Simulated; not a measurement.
Crystal: CuO2.

```
CELL_PARAMETERS angstrom
1.41261 -5.21075 0.00000
1.41261 5.21075 0.00000
0.00000 0.00000 4.34342
ATOMIC_POSITIONS crystal
Cu 0.16725 0.83275 0.75000
Cu 0.83275 0.16725 0.25000
O 0.78897 0.21103 0.75000
O 0.21103 0.78897 0.25000
O 0.55149 0.44851 0.75000
O 0.44851 0.55149 0.25000
```

The cell comes from a database or a generator and needn't be the stable form of this composition.

Base run:

* Program: an electronic-structure code
* Functional: LDA
* Potentials or basis: built-in PAW
* Cutoff: 420 eV (not typed: the program's choice for these potentials)
* k mesh: 10 × 10 × 6
* Occupations: fermi-dirac, width 0.05 eV
* Spin: no spin polarisation

Its results: band gap on the k mesh none (metal or under the smearing width); pressure -14.9 GPa; largest force 0.791 eV/Å.

Problem. The run is repeated on the same cell with these changes: functional from LDA to r2SCAN; cutoff from 420 eV (not typed: the program's choice for these potentials) to 500 eV (not typed: the program's choice for these potentials). What comes out?

Solution. Band gap on the k mesh none (metal or under the smearing width); pressure -9.3 GPa; largest force 0.557 eV/Å.

Caveats: the run has no spin polarisation; semilocal functionals often make such compounds metallic where correlation or magnetic order opens a gap, which also shifts bond lengths; the PAW data sets come from PBE, with cores solved anew for the run's functional, which leaves a small shift of forces and pressure.

Wall times with 6 atoms in the input: LDA band structure, 27 s; r2SCAN band structure, 40 s. They ran on 2 threads of Arm Neoverse V1. Launch command: `dft run input.yaml --threads 2 --pin off --max-ram 5632MiB --backend cpu --events-out ev --progress --plain --runs-dir out`. This isn't a like-for-like benchmark. The hosts were shared, and the program was a development build.
